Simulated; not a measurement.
# Rb2AlAgCl6: normal modes, part 2 of 3

This session takes Rb2AlAgCl6 and sets out to relax the cell and get the zone-centre phonons.

DFT PBEsol, scalar-relativistic, plane waves, PAW.

## 3. Full relaxation

input.yaml, as its differences from that of step 2:

```diff
@@ -19,3 +19,3 @@
 kpoints:
-  mp_grid: { grid: [4, 4, 4] }
+  mp_grid: { grid: [6, 6, 6] }
 hamiltonian:
@@ -23,3 +23,3 @@
 scf:
-  occupations: { method: gaussian, width: 0.1 }
+  occupations: { method: gaussian, width: 0.02 }
 output:
@@ -28 +28,10 @@
   eigenvalues: true
+  write_density: true
+  write_potential: true
+  elf: true
+  volumetric_format: npy
+relax:
+  adjacent_minimum: "off"
+  f_tol: 0.005
+  max_steps: 80
+  cell: { stress_tol: 0.05 }
```

Run with:

```sh
$ dft run input.yaml --threads 2 --pin off --max-ram 5120MiB --backend cpu --events-out ev --progress --plain --runs-dir out
```

Standard output:

```text
Warning: RAYON_NUM_THREADS=2 ignored (pool sized by the plan → 2); use --threads N
Engine: dft, x86_64-unknown-linux-gnu
[... 6 set-up lines as earlier in the session ...]
  exchange = pbesol_x
  correlation = pbesol_c
Crystal: 10 atoms, lattice volume = 268.229 Å³
Basis set: ecut = 420 eV, 5209 PW (Γ), exchange–correlation on 100×100×100 points (8 copies of the dense FFT grid, shifted against one another)
Bands: 51, of which v1, the nominal top of the filled ones, is band 41 counted from 1 (40 counted from 0)
Symmetry: 48 space group operations
Space group: Fm-3m (ITA 225), of the structure as read, at distance tolerance 6.4e-5 Å
k-points: 16 of 216
Non-local potential: Rb, projectors of the file, l = 0: 3, l = 1: 2, l = 2: 2
Non-local potential: Al, projectors of the file, l = 0: 2, l = 1: 2, l = 2: 1
Non-local potential: Ag, projectors of the file, l = 0: 3, l = 1: 2, l = 2: 2, l = 3: 1
Non-local potential: Cl, projectors of the file, l = 0: 2, l = 1: 2, l = 2: 2
PAW form: soft (Blöchl's): semilocal exchange-correlation on the pseudo side does not see the compensation charge
PAW frozen core: Rb, regenerated for the run's functional, and the local potential with it (the file was generated under x = pbe(κ = 0.804, μ = 0.2195149727645171), c = pbe(β = 0.06672455060314922))
PAW frozen core: Al, regenerated for the run's functional, and the local potential with it (the file was generated under x = pbe(κ = 0.804, μ = 0.2195149727645171), c = pbe(β = 0.06672455060314922))
PAW frozen core: Ag, regenerated for the run's functional, and the local potential with it (the file was generated under x = pbe(κ = 0.804, μ = 0.2195149727645171), c = pbe(β = 0.06672455060314922))
PAW frozen core: Cl, regenerated for the run's functional, and the local potential with it (the file was generated under x = pbe(κ = 0.804, μ = 0.2195149727645171), c = pbe(β = 0.06672455060314922))
PAW one-centre angular grid: Rb, 110 points (default); XC on 64 Gauss nodes
PAW one-centre angular grid: Al, 110 points (default); XC on 64 Gauss nodes
PAW one-centre angular grid: Ag, 590 points (default); XC on 64 Gauss nodes
PAW one-centre angular grid: Cl, 110 points (default); XC on 64 Gauss nodes
Initial density: superposition of atomic densities (neutral atoms: chi_scale 0, normalization atom), corrected by the library's trained network
Initial wavefunctions: pseudopotential atomic-orbital guess
Functional: x = pbesol(κ = 0.804, μ = 0.12345679012345678), c = pbesol(β = 0.046)
SCF iter   1: F=—  HF=-20860.596866 eV  |F-HF|=—  |Δ(HF+E_count)|=         —  Δρ=4.25e-3  dr2=6.24e-2  ethr=1.77e-3  ⟨swp⟩=9.5  Hψ=3884  notcnv=0  defer=7
preconditioner: auto → Resta (q_TF=auto, 2.239 Å⁻¹)  ε∞=3.6  [insulator: Δε(μ)=2.015 eV  Ē_g=11.734 eV  σ=0.020 eV  W_gap=1.00  n_scr=58 (ndim 8)  ℏωp=19.0 eV  f_vac=0.037  D(μ)=0.00/eV (n_scr^D=0)  ε∞_Penn≈3.6]
SCF iter   2: F=—  HF=-20860.581842 eV  |F-HF|=—  |Δ(HF+E_count)|=   1.50e-2  Δρ=1.58e-3  dr2=8.64e-3  ethr=7.61e-5  ⟨swp⟩=2.4  Hψ=1411  notcnv=0  defer=62
SCF iter   3: F=—  HF=-20860.580324 eV  |F-HF|=—  |Δ(HF+E_count)|=   1.52e-3  Δρ=5.28e-4  dr2=5.91e-4  ethr=1.05e-5  ⟨swp⟩=2.0  Hψ=1343  notcnv=0  defer=62
SCF iter   4: F=—  HF=-20860.580434 eV  |F-HF|=—  |Δ(HF+E_count)|=   1.10e-4  Δρ=1.92e-4  dr2=8.48e-5  ethr=7.21e-7  ⟨swp⟩=2.0  Hψ=1394  notcnv=0  defer=62
SCF iter   5: F=—  HF=-20860.580307 eV  |F-HF|=—  |Δ(HF+E_count)|=   1.27e-4  Δρ=3.47e-5  dr2=3.68e-6  ethr=1.03e-7  ⟨swp⟩=2.2  Hψ=1175  notcnv=0  defer=62
SCF iter   6: F=—  HF=-20860.580312 eV  |F-HF|=—  |Δ(HF+E_count)|=   4.74e-6  Δρ=1.26e-5  dr2=7.42e-7  ethr=4.48e-9  ⟨swp⟩=2.4  Hψ=1274  notcnv=0  defer=62
SCF iter   7: F=-20860.580312 eV  HF=-20860.580312 eV  |F-HF|=8.80e-9  |Δ(HF+E_count)|=   4.70e-7  Δρ=3.10e-6  dr2=6.42e-8  ethr=1.22e-10  ⟨swp⟩=15.7  Hψ=6821  notcnv=0
SCF 1 converged in 7 iterations: F = -20860.580312 eV  dr2 = 6.42e-8
relax step   1: F+E_penalty+E_count = -20860.58031209 eV  Δ(F+E_penalty+E_count) = +0.000e0 eV  max|allowed force component| = 4.681e-2 eV/Å  Δτ_max = 0.0000 Å  P = -1.970 GPa  Ω = 268.229 Å³  (7 SCF iters, dr2 threshold 1.00e-7 eV, accepted)
Crystal: 10 atoms, lattice volume = 253.771 Å³
Basis set: ecut = 420 eV, 4957 PW (Γ), exchange–correlation on 100×100×100 points (8 copies of the dense FFT grid, shifted against one another)
Initial density: handed on by an earlier stage of this run
Initial wavefunctions: those handed on with the density
iter 1 solved again at ethr=1.32e-5 eV; its pass at ethr=3.10e-3 eV (dr2=1.08e-2 eV) is discarded
SCF iter   1: F=—  HF=-20860.708342 eV  |F-HF|=—  |Δ(HF+E_count)|=         —  Δρ=1.85e-3  dr2=1.05e-2  ethr=1.32e-5  ⟨swp⟩=5.1  Hψ=4251  notcnv=0
preconditioner: auto → Resta (q_TF=auto, 2.260 Å⁻¹)  ε∞=3.7  [insulator: Δε(μ)=2.019 eV  Ē_g=11.954 eV  σ=0.020 eV  W_gap=1.00  n_scr=58 (ndim 8)  ℏωp=19.5 eV  f_vac=0.026  D(μ)=0.00/eV (n_scr^D=0)  ε∞_Penn≈3.7]
SCF iter   2: F=—  HF=-20860.705248 eV  |F-HF|=—  |Δ(HF+E_count)|=   3.09e-3  Δρ=1.03e-3  dr2=3.60e-3  ethr=1.28e-5  ⟨swp⟩=3.6  Hψ=1335  notcnv=0
SCF iter   3: F=—  HF=-20860.703733 eV  |F-HF|=—  |Δ(HF+E_count)|=   1.51e-3  Δρ=3.75e-4  dr2=4.21e-4  ethr=4.39e-6  ⟨swp⟩=3.7  Hψ=1573  notcnv=0
SCF iter   4: F=—  HF=-20860.703444 eV  |F-HF|=—  |Δ(HF+E_count)|=   2.89e-4  Δρ=1.41e-4  dr2=6.25e-5  ethr=5.13e-7  ⟨swp⟩=2.1  Hψ=1472  notcnv=0
SCF iter   5: F=—  HF=-20860.703439 eV  |F-HF|=—  |Δ(HF+E_count)|=   4.75e-6  Δρ=3.95e-5  dr2=4.06e-6  ethr=7.62e-8  ⟨swp⟩=2.0  Hψ=1456  notcnv=0
SCF iter   6: F=-20860.703441 eV  HF=-20860.703441 eV  |F-HF|=1.42e-7  |Δ(HF+E_count)|=   1.40e-6  Δρ=7.75e-6  dr2=1.45e-7  ethr=1.22e-9  ⟨swp⟩=14.6  Hψ=7044  notcnv=0
SCF 2 converged in 6 iterations: F = -20860.703441 eV  dr2 = 1.45e-7
relax step   2: F+E_penalty+E_count = -20860.70344083 eV  Δ(F+E_penalty+E_count) = -1.231e-1 eV  max|allowed force component| = 7.992e-2 eV/Å  Δτ_max = 0.0335 Å  P = -0.698 GPa  Ω = 253.771 Å³  energy of the carried Pulay correction = +7.014e-4 eV  (6 SCF iters, dr2 threshold 1.00e-6 eV, accepted)
Crystal: 10 atoms, lattice volume = 248.178 Å³
Basis set: ecut = 420 eV, 4909 PW (Γ), exchange–correlation on 100×100×100 points (8 copies of the dense FFT grid, shifted against one another)
iter 1 solved again at ethr=2.13e-6 eV; its pass at ethr=3.10e-3 eV (dr2=1.75e-3 eV) is discarded
SCF iter   1: F=—  HF=-20860.714428 eV  |F-HF|=—  |Δ(HF+E_count)|=         —  Δρ=6.46e-4  dr2=1.73e-3  ethr=2.13e-6  ⟨swp⟩=4.6  Hψ=3847  notcnv=0  defer=1
preconditioner: auto → Resta (q_TF=auto, 2.268 Å⁻¹)  ε∞=3.7  [insulator: Δε(μ)=2.064 eV  Ē_g=12.041 eV  σ=0.020 eV  W_gap=1.00  n_scr=58 (ndim 8)  ℏωp=19.7 eV  f_vac=0.023  D(μ)=0.00/eV (n_scr^D=0)  ε∞_Penn≈3.7]
SCF iter   2: F=—  HF=-20860.713846 eV  |F-HF|=—  |Δ(HF+E_count)|=   5.82e-4  Δρ=3.51e-4  dr2=4.95e-4  ethr=2.10e-6  ⟨swp⟩=2.6  Hψ=1204  notcnv=0
SCF iter   3: F=—  HF=-20860.713471 eV  |F-HF|=—  |Δ(HF+E_count)|=   3.76e-4  Δρ=1.63e-4  dr2=9.33e-5  ethr=6.03e-7  ⟨swp⟩=2.6  Hψ=1497  notcnv=0
SCF iter   4: F=—  HF=-20860.713448 eV  |F-HF|=—  |Δ(HF+E_count)|=   2.31e-5  Δρ=5.49e-5  dr2=9.53e-6  ethr=1.14e-7  ⟨swp⟩=2.0  Hψ=1452  notcnv=0
SCF iter   5: F=-20860.713448 eV  HF=-20860.713448 eV  |F-HF|=1.44e-7  |Δ(HF+E_count)|=   7.13e-7  Δρ=1.35e-5  dr2=5.08e-7  ethr=1.22e-9  ⟨swp⟩=12.2  Hψ=7201  notcnv=0
SCF 3 converged in 5 iterations: F = -20860.713448 eV  dr2 = 5.08e-7
relax step   3: F+E_penalty+E_count = -20860.71344845 eV  Δ(F+E_penalty+E_count) = -1.001e-2 eV  max|allowed force component| = 2.684e-2 eV/Å  Δτ_max = 0.0017 Å  P = +0.175 GPa  Ω = 248.178 Å³  energy of the carried Pulay correction = +9.833e-4 eV  (5 SCF iters, dr2 threshold 1.00e-6 eV, accepted)
Crystal: 10 atoms, lattice volume = 249.212 Å³
iter 1 solved again at ethr=1.94e-7 eV; its pass at ethr=3.10e-3 eV (dr2=1.59e-4 eV) is discarded
SCF iter   1: F=—  HF=-20860.714212 eV  |F-HF|=—  |Δ(HF+E_count)|=         —  Δρ=1.41e-4  dr2=6.84e-5  ethr=1.94e-7  ⟨swp⟩=3.1  Hψ=3186  notcnv=0  defer=1
preconditioner: auto → Resta (q_TF=auto, 2.267 Å⁻¹)  ε∞=3.7  [insulator: Δε(μ)=2.040 eV  Ē_g=12.026 eV  σ=0.020 eV  W_gap=1.00  n_scr=58 (ndim 8)  ℏωp=19.7 eV  f_vac=0.025  D(μ)=0.00/eV (n_scr^D=0)  ε∞_Penn≈3.7]
SCF iter   2: F=—  HF=-20860.714022 eV  |F-HF|=—  |Δ(HF+E_count)|=   1.90e-4  Δρ=7.40e-5  dr2=1.74e-5  ethr=8.34e-8  ⟨swp⟩=2.0  Hψ=1163  notcnv=0
SCF iter   3: F=—  HF=-20860.714014 eV  |F-HF|=—  |Δ(HF+E_count)|=   7.34e-6  Δρ=2.93e-5  dr2=3.05e-6  ethr=2.12e-8  ⟨swp⟩=2.8  Hψ=1547  notcnv=0
SCF iter   4: F=—  HF=-20860.714014 eV  |F-HF|=—  |Δ(HF+E_count)|=   8.32e-7  Δρ=1.03e-5  dr2=3.25e-7  ethr=3.72e-9  ⟨swp⟩=2.0  Hψ=1456  notcnv=0
SCF iter   5: F=-20860.714014 eV  HF=-20860.714014 eV  |F-HF|=4.66e-9  |Δ(HF+E_count)|=   7.76e-9  Δρ=2.76e-6  dr2=2.24e-8  ethr=9.39e-11  ⟨swp⟩=13.3  Hψ=6277  notcnv=0
SCF 4 converged in 5 iterations: F = -20860.714014 eV  dr2 = 2.24e-8
relax step   4: F+E_penalty+E_count = -20860.71401354 eV  Δ(F+E_penalty+E_count) = -5.651e-4 eV  max|allowed force component| = 2.231e-3 eV/Å  Δτ_max = 0.0010 Å  P = -0.006 GPa  Ω = 249.212 Å³  energy of the carried Pulay correction = +9.307e-4 eV  (5 SCF iters, dr2 threshold 7.70e-8 eV, accepted)
Basis set: ecut = 420 eV, 4909 PW (Γ), exchange–correlation on 96×96×96 points (8 copies of the dense FFT grid, shifted against one another)
Initial wavefunctions: pseudopotential atomic-orbital guess (no wavefunctions were taken with the density)
iter 1 solved again at ethr=3.69e-7 eV; its pass at ethr=3.10e-3 eV (dr2=3.02e-4 eV) is discarded
SCF iter   1: F=—  HF=-20860.713332 eV  |F-HF|=—  |Δ(HF+E_count)|=         —  Δρ=5.57e-5  dr2=1.11e-6  ethr=3.69e-7  ⟨swp⟩=4.1  Hψ=6321  notcnv=0  defer=1
preconditioner: auto → Resta (q_TF=auto, 2.267 Å⁻¹)  ε∞=3.7  [insulator: Δε(μ)=2.042 eV  Ē_g=12.026 eV  σ=0.020 eV  W_gap=1.00  n_scr=58 (ndim 8)  ℏωp=19.7 eV  f_vac=0.024  D(μ)=0.00/eV (n_scr^D=0)  ε∞_Penn≈3.7]
SCF iter   2: F=—  HF=-20860.713162 eV  |F-HF|=—  |Δ(HF+E_count)|=   1.70e-4  Δρ=2.71e-5  dr2=3.74e-7  ethr=1.36e-9  ⟨swp⟩=2.2  Hψ=1487  notcnv=0
SCF iter   3: F=—  HF=-20860.713162 eV  |F-HF|=—  |Δ(HF+E_count)|=   3.60e-7  Δρ=9.68e-6  dr2=3.07e-8  ethr=4.56e-10  ⟨swp⟩=2.0  Hψ=1112  notcnv=0
SCF iter   4: F=—  HF=-20860.713162 eV  |F-HF|=—  |Δ(HF+E_count)|=   5.46e-8  Δρ=4.98e-7  dr2=5.00e-10  ethr=3.75e-11  ⟨swp⟩=2.0  Hψ=1472  notcnv=0
SCF iter   5: F=—  HF=-20860.713162 eV  |F-HF|=—  |Δ(HF+E_count)|=  4.51e-10  Δρ=1.72e-7  dr2=1.05e-10  ethr=1.00e-12  ⟨swp⟩=9.6  Hψ=4760  notcnv=0
SCF iter   6: F=-20860.713162 eV  HF=-20860.713162 eV  |F-HF|=0.00e0  |Δ(HF+E_count)|=  3.64e-11  Δρ=4.64e-8  dr2=7.05e-12  ethr=1.00e-12  ⟨swp⟩=6.0  Hψ=3613  notcnv=0
SCF 5 converged in 6 iterations: F = -20860.713162 eV  dr2 = 7.05e-12
relax step   5: F+E_penalty+E_count = -20860.71316222 eV  Δ(F+E_penalty+E_count) = +8.513e-4 eV  max|allowed force component| = 2.274e-3 eV/Å  Δτ_max = 0.0000 Å  P = -0.007 GPa  Ω = 249.212 Å³  stress off target by 6.80e-3 GPa  SCF on the basis re-selected at this cell (its energy is not comparable with the rows above)  (6 SCF iters)
basis re-selected at this cell: Δ(F+E_penalty+E_count) = +8.513e-4 eV, ΔP = -0.001 GPa vs the last step (what re-selecting the basis moved, of the pressure what is left beyond the Pulay correction that the steps carried, after the strain that the cell walked since its last selection, with what the two solves' SCF thresholds leave and, on support functions, any second-order correction that the steps lacked; it is no measure of the basis error at this ecutwfc). The dense FFT grid was sized anew with the basis: this SCF ran on 48×48×48 points, the steps before it on 50×50×50, so part of this shift can come from that change (see relax.cell in the input reference). This SCF's stress stands 6.80e-3 GPa from its target on what of the cell is left free (relax.cell.stress_tol is 5.00e-2 GPa) and its largest allowed force component is 2.27e-3 eV/Å (relax.f_tol is 5.00e-3 eV/Å): within both
SCF converged after 6 iterations
Free energy (F): -20860.713162 eV
Harris-Foulkes:  -20860.713162 eV  (|F-HF|=0.00e0)
Internal energy: -20860.713162 eV  (E = F + TS)
E sigma→0 (E₀):  -20860.713162 eV
Fermi energy:    4.995121 eV
--- Per-component energies (eV) ---
  E_band       = -645.254736
  E_kinetic    = 1907.206236
  E_local      = -6460.280726  (includes V_loc(G=0)·N_el)
  E_nonlocal   = 618.315217
  E_hartree    = 2517.196175
  E_xc         = -1117.901327
  E_vxc        = -1265.089231  (∫ρ·V_xc dr)
  E_paw        = -13281.768883  (= ΣΔE_a)
  E_vpaw       = -479.799578  (= ΣTr[D̂ρ^β])
  E_aug_tail   = 0.000854  (compensation charges beyond the density's cutoff)
  E_ewald      = -5044.540520
  E_core_change = 1.059812  (= ΣΔE_core)
  E_smearing   = -0.000000  (= −TS)
  E_closure    = -0.000000  (closes the sum)
  Σ components = -20860.713162   (vs F -20860.713162, Δ=0.00e0)
--- Forces (eV/Å), atoms counted from 1 ---
  atom   1  Rb     0.00000000    -0.00000000    -0.00000000
  atom   2  Rb    -0.00000000     0.00000000     0.00000000
  atom   3  Al     0.00000000     0.00000000    -0.00000000
  atom   4  Ag     0.00000000    -0.00000000     0.00000000
  atom   5  Cl    -0.00227380    -0.00000000    -0.00000000
  atom   6  Cl     0.00000000    -0.00000000    -0.00227380
  atom   7  Cl     0.00227380     0.00000000     0.00000000
  atom   8  Cl     0.00000000    -0.00227380     0.00000000
  atom   9  Cl    -0.00000000     0.00227380    -0.00000000
  atom  10  Cl    -0.00000000    -0.00000000     0.00227380
  max |Σ_I F_I| component: 1.63e-17 eV/Å
--- Stress (GPa, compression-positive) ---
       -0.006802      -0.000000      -0.000000
       -0.000000      -0.006802       0.000000
       -0.000000      -0.000000      -0.006802
  P = ⅓ Tr σ = -0.0068 GPa (-0.068 kbar)
--- Band table (eV; the first three rows and the last of 16) ---
  k-point 0: bands = ["-85.3060", "-48.8669", "-48.8669", "-48.8669", "-20.8490", "-20.8425", "-10.6917", "-9.8794", "-9.8794", "-9.8794", "-9.5587", "-9.5587", "-5.0509", "-5.0509", "-5.0509", "-4.9777", "-4.9777", "-4.9777", "-2.2331", "0.0044", "0.0044", "0.0044", "0.6419", "0.6419", "0.8619", "0.8619", "0.8619", "2.4283", "2.4283", "2.4283", "2.5263", "2.5263", "2.5263", "2.8442", "2.8442", "2.8442", "3.3493", "3.3493", "3.3493", "3.9741", "3.9741", "6.0159", "8.9150", "9.6741", "9.6741", "9.6741", "10.0622", "10.0622", "10.2806", "10.9775", "10.9775"]
  k-point 1: bands = ["-85.3060", "-48.8669", "-48.8669", "-48.8669", "-20.8486", "-20.8429", "-10.6670", "-9.9233", "-9.8727", "-9.8727", "-9.5690", "-9.5690", "-5.0397", "-5.0397", "-5.0228", "-4.9754", "-4.9754", "-4.9636", "-2.1124", "-0.1310", "-0.0597", "-0.0597", "0.8117", "0.8117", "0.8650", "0.9172", "0.9172", "2.1614", "2.1614", "2.2266", "2.5665", "2.6668", "2.6668", "2.7419", "2.8240", "2.8240", "3.2430", "3.2430", "3.2964", "3.8651", "3.8651", "6.3850", "9.1780", "9.5562", "10.0156", "10.0156", "10.2746", "10.2746", "10.4667", "11.1707", "11.1707"]
  k-point 2: bands = ["-85.3060", "-48.8669", "-48.8669", "-48.8669", "-20.8472", "-20.8440", "-10.6076", "-10.0205", "-9.8579", "-9.8579", "-9.5913", "-9.5913", "-5.0133", "-5.0133", "-4.9750", "-4.9750", "-4.9654", "-4.9363", "-1.8126", "-0.4467", "-0.1451", "-0.1451", "0.9326", "1.0782", "1.0782", "1.1768", "1.1768", "1.6850", "1.7999", "1.7999", "2.5745", "2.5745", "2.6706", "2.6869", "2.7918", "2.7918", "3.0666", "3.0666", "3.1671", "3.7157", "3.7157", "7.2143", "9.0594", "9.7985", "10.5936", "10.5936", "10.6735", "10.9763", "10.9763", "11.6154", "11.7456"]
  k-point 15: bands = ["-85.3060", "-48.8669", "-48.8669", "-48.8669", "-20.8460", "-20.8449", "-10.5542", "-9.9703", "-9.9032", "-9.8996", "-9.6891", "-9.5711", "-4.9690", "-4.9615", "-4.9599", "-4.9504", "-4.9401", "-4.9368", "-1.6870", "-0.2876", "0.1813", "0.2963", "0.5113", "0.7350", "0.9930", "1.1534", "1.5143", "1.6401", "1.6886", "2.0334", "2.0744", "2.1770", "2.2238", "2.3469", "2.5514", "2.7897", "3.0610", "3.2074", "3.2093", "3.2644", "3.7904", "8.7322", "9.5019", "10.9406", "11.0023", "11.4574", "11.4792", "11.5249", "11.7720", "11.9375", "11.9908"]
--- Relaxed structure (4 steps of the walk, 4 accepted, 1 SCFs on fresh bases) ---
  F+E_penalty+E_count = -20860.71316222 eV   max|allowed force component| = 2.274e-3 eV/Å   (the final SCF, on the basis selected at the relaxed cell)
  cell:  # Å, volume = 249.2117 Å³
    - [5.286448484129176e-34, 4.994739058012815, 4.994739058012815]
    - [4.994739058012815, -1.5923037602798727e-34, 4.994739058012815]
    - [4.994739058012815, 4.994739058012815, -7.388289447698606e-34]
  atoms:
    - { symbol: Rb, position: [0.7500000000000001, 0.7500000000000001, 0.7500000000000001] }
    - { symbol: Rb, position: [0.25, 0.25, 0.25] }
    - { symbol: Al, position: [-6.354374171700008e-20, -7.201624061260101e-20, 5.930749226920038e-20] }
    - { symbol: Ag, position: [0.5, 0.5, 0.5] }
    - { symbol: Cl, position: [0.7664241230288891, 0.23357587697111093, 0.23357587697111093] }
    - { symbol: Cl, position: [0.23357587697111096, 0.23357587697111096, 0.7664241230288891] }
    - { symbol: Cl, position: [0.23357587697111082, 0.7664241230288892, 0.7664241230288891] }
    - { symbol: Cl, position: [0.23357587697111093, 0.7664241230288891, 0.23357587697111093] }
    - { symbol: Cl, position: [0.7664241230288892, 0.23357587697111082, 0.7664241230288891] }
    - { symbol: Cl, position: [0.7664241230288892, 0.7664241230288892, 0.23357587697111082] }
```

Run time: 45 s. Hardware: 2 threads of Intel Xeon Platinum 8488C (Sapphire Rapids), shared host; peak memory 0.68 GiB.

The steps of the relaxation:

| step | E - E(step 1) (eV/cell) | largest force component (eV/Å) | pressure (GPa) | volume (Å³) |
| --- | --- | --- | --- | --- |
| 1 | 0.0000 | 0.0468 | -1.97 | 268.23 |
| 2 | -0.1231 | 0.0799 | -0.70 | 253.77 |
| 3 | -0.1331 | 0.0268 | 0.18 | 248.18 |
| 4 | -0.1337 | 0.0022 | -0.01 | 249.21 |
| 5 | -0.1329 | 0.0023 | -0.01 | 249.21 |

Step 1 is the start. Step 5 repeats the geometry before it on a plane-wave basis chosen anew for that cell, so its energy need not be comparable with the rows above.

Lengths and angles in the start's conventional setting:

|  | before | after | change |
| --- | --- | --- | --- |
| a (Å) | 10.237 | 9.989 | -2.4 % |
| b (Å) | 10.237 | 9.989 | -2.4 % |
| c (Å) | 10.237 | 9.989 | -2.4 % |
| volume (Å³/atom) | 26.82 | 24.92 | -7.1 % |
| shortest distance (Å) | 2.358 | 2.333 | -1.1 % |
| space group (0.01 Å) | Fm-3m | Fm-3m | same |

Forces and stress were held to the start's 48 operations: a distortion of lower symmetry was not tested.

Axes a, b and c in the maps are those of this run's conventional cell (a, b, c = 9.989, 9.989, 9.989 Å).

Density in a lattice plane of the grid's cell (edges 9.99 and 9.99 Å, at 0.000 of the third edge), which holds Al and Ag and Cl.

Ten even steps from ' ' (0.01 e/Å³) to '@' (21.09 e/Å³):
```
                      ::==::                    
                                                
                                                
                                                
                                                
                                                
                                                
                                                
==::                                          ::
@@++                                          ++
==::                                          ::
                                                
                                                
                                                
                                                
                                                
                                                
                                                
                      ::==::                    
                      ++@@++                    
```
Columns run along the first of these edges and rows up along the second, over one cell in 24 and 20 even steps from the bottom left corner. Atoms in the plane (fractional): Al at (0.00, 0.00), Al at (0.50, 0.50), Ag at (0.00, 0.50), Ag at (0.50, 1.00), Cl at (0.23, 0.00), Cl at (0.73, 0.50), Cl at (0.00, 0.23), Cl at (0.50, 0.73), Cl at (0.27, 0.50), Cl at (0.77, 0.00), Cl at (0.00, 0.77), Cl at (0.50, 0.27).

ELF in the same plane.

Ten even steps from ' ' (0.01) to '@' (0.88):
```
    ==##@@@@@@@@**..--++##++--..**@@@@@@@@##==  
%%**::::**@@@@%%--  ..::::::..  --%%@@@@**::::**
@@@@**..  --++::    ::--==--::    ::++--  ..**@@
**%%@@**..        ++@@@@@@@@@@++        ..**@@%%
--%%@@%%::      ::%%@@%%--%%@@%%::      ::%%@@%%
@@@@@@++        ..**@@%%**%%@@**..        ++@@@@
==--::    ::++--  ..**@@@@@@**..  --++::    ::--
::::..  --%%@@@@**::::**%%**::::**@@@@%%--  ..::
##++--..**@@@@@@@@##==      ==##@@@@@@@@**..--++
@@##==..##%%--==@@@@**      **@@@@==--%%##..==##
##++--..**@@@@@@@@##==      ==##@@@@@@@@**..--++
::::..  --%%@@@@**::::**%%**::::**@@@@%%--  ..::
==--::    ::++--  ..**@@@@@@**..  --++::    ::--
@@@@@@++        ..**@@%%**%%@@**..        ++@@@@
--%%@@%%::      ::%%@@%%--%%@@%%::      ::%%@@%%
**%%@@**..        ++@@@@@@@@@@++        ..**@@%%
@@@@**..  --++::    ::--==--::    ::++--  ..**@@
%%**::::**@@@@%%--  ..::::::..  --%%@@@@**::::**
    ==##@@@@@@@@**..--++##++--..**@@@@@@@@##==  
    **@@@@==--%%##..==##@@##==..##%%--==@@@@**  
```
Columns run along the first of these edges and rows up along the second, over one cell in 24 and 20 even steps from the bottom left corner. Atoms in the plane (fractional): Al at (0.00, 0.00), Al at (0.50, 0.50), Ag at (0.00, 0.50), Ag at (0.50, 1.00), Cl at (0.23, 0.00), Cl at (0.73, 0.50), Cl at (0.00, 0.23), Cl at (0.50, 0.73), Cl at (0.27, 0.50), Cl at (0.77, 0.00), Cl at (0.00, 0.77), Cl at (0.50, 0.27).

Both are smooth fields of the valence electrons: close to the nuclei they are not physical.

Outside the cores ELF peaks at 0.89 beside Cl, off the lines to its neighbours, 0.9 Å from Cl; 0.89 in the shell around Cl, 0.9 Å from Cl; 0.86 on the Cl–Al line, 0.9 Å from Cl.

(Part 2 of 3 ends here.)
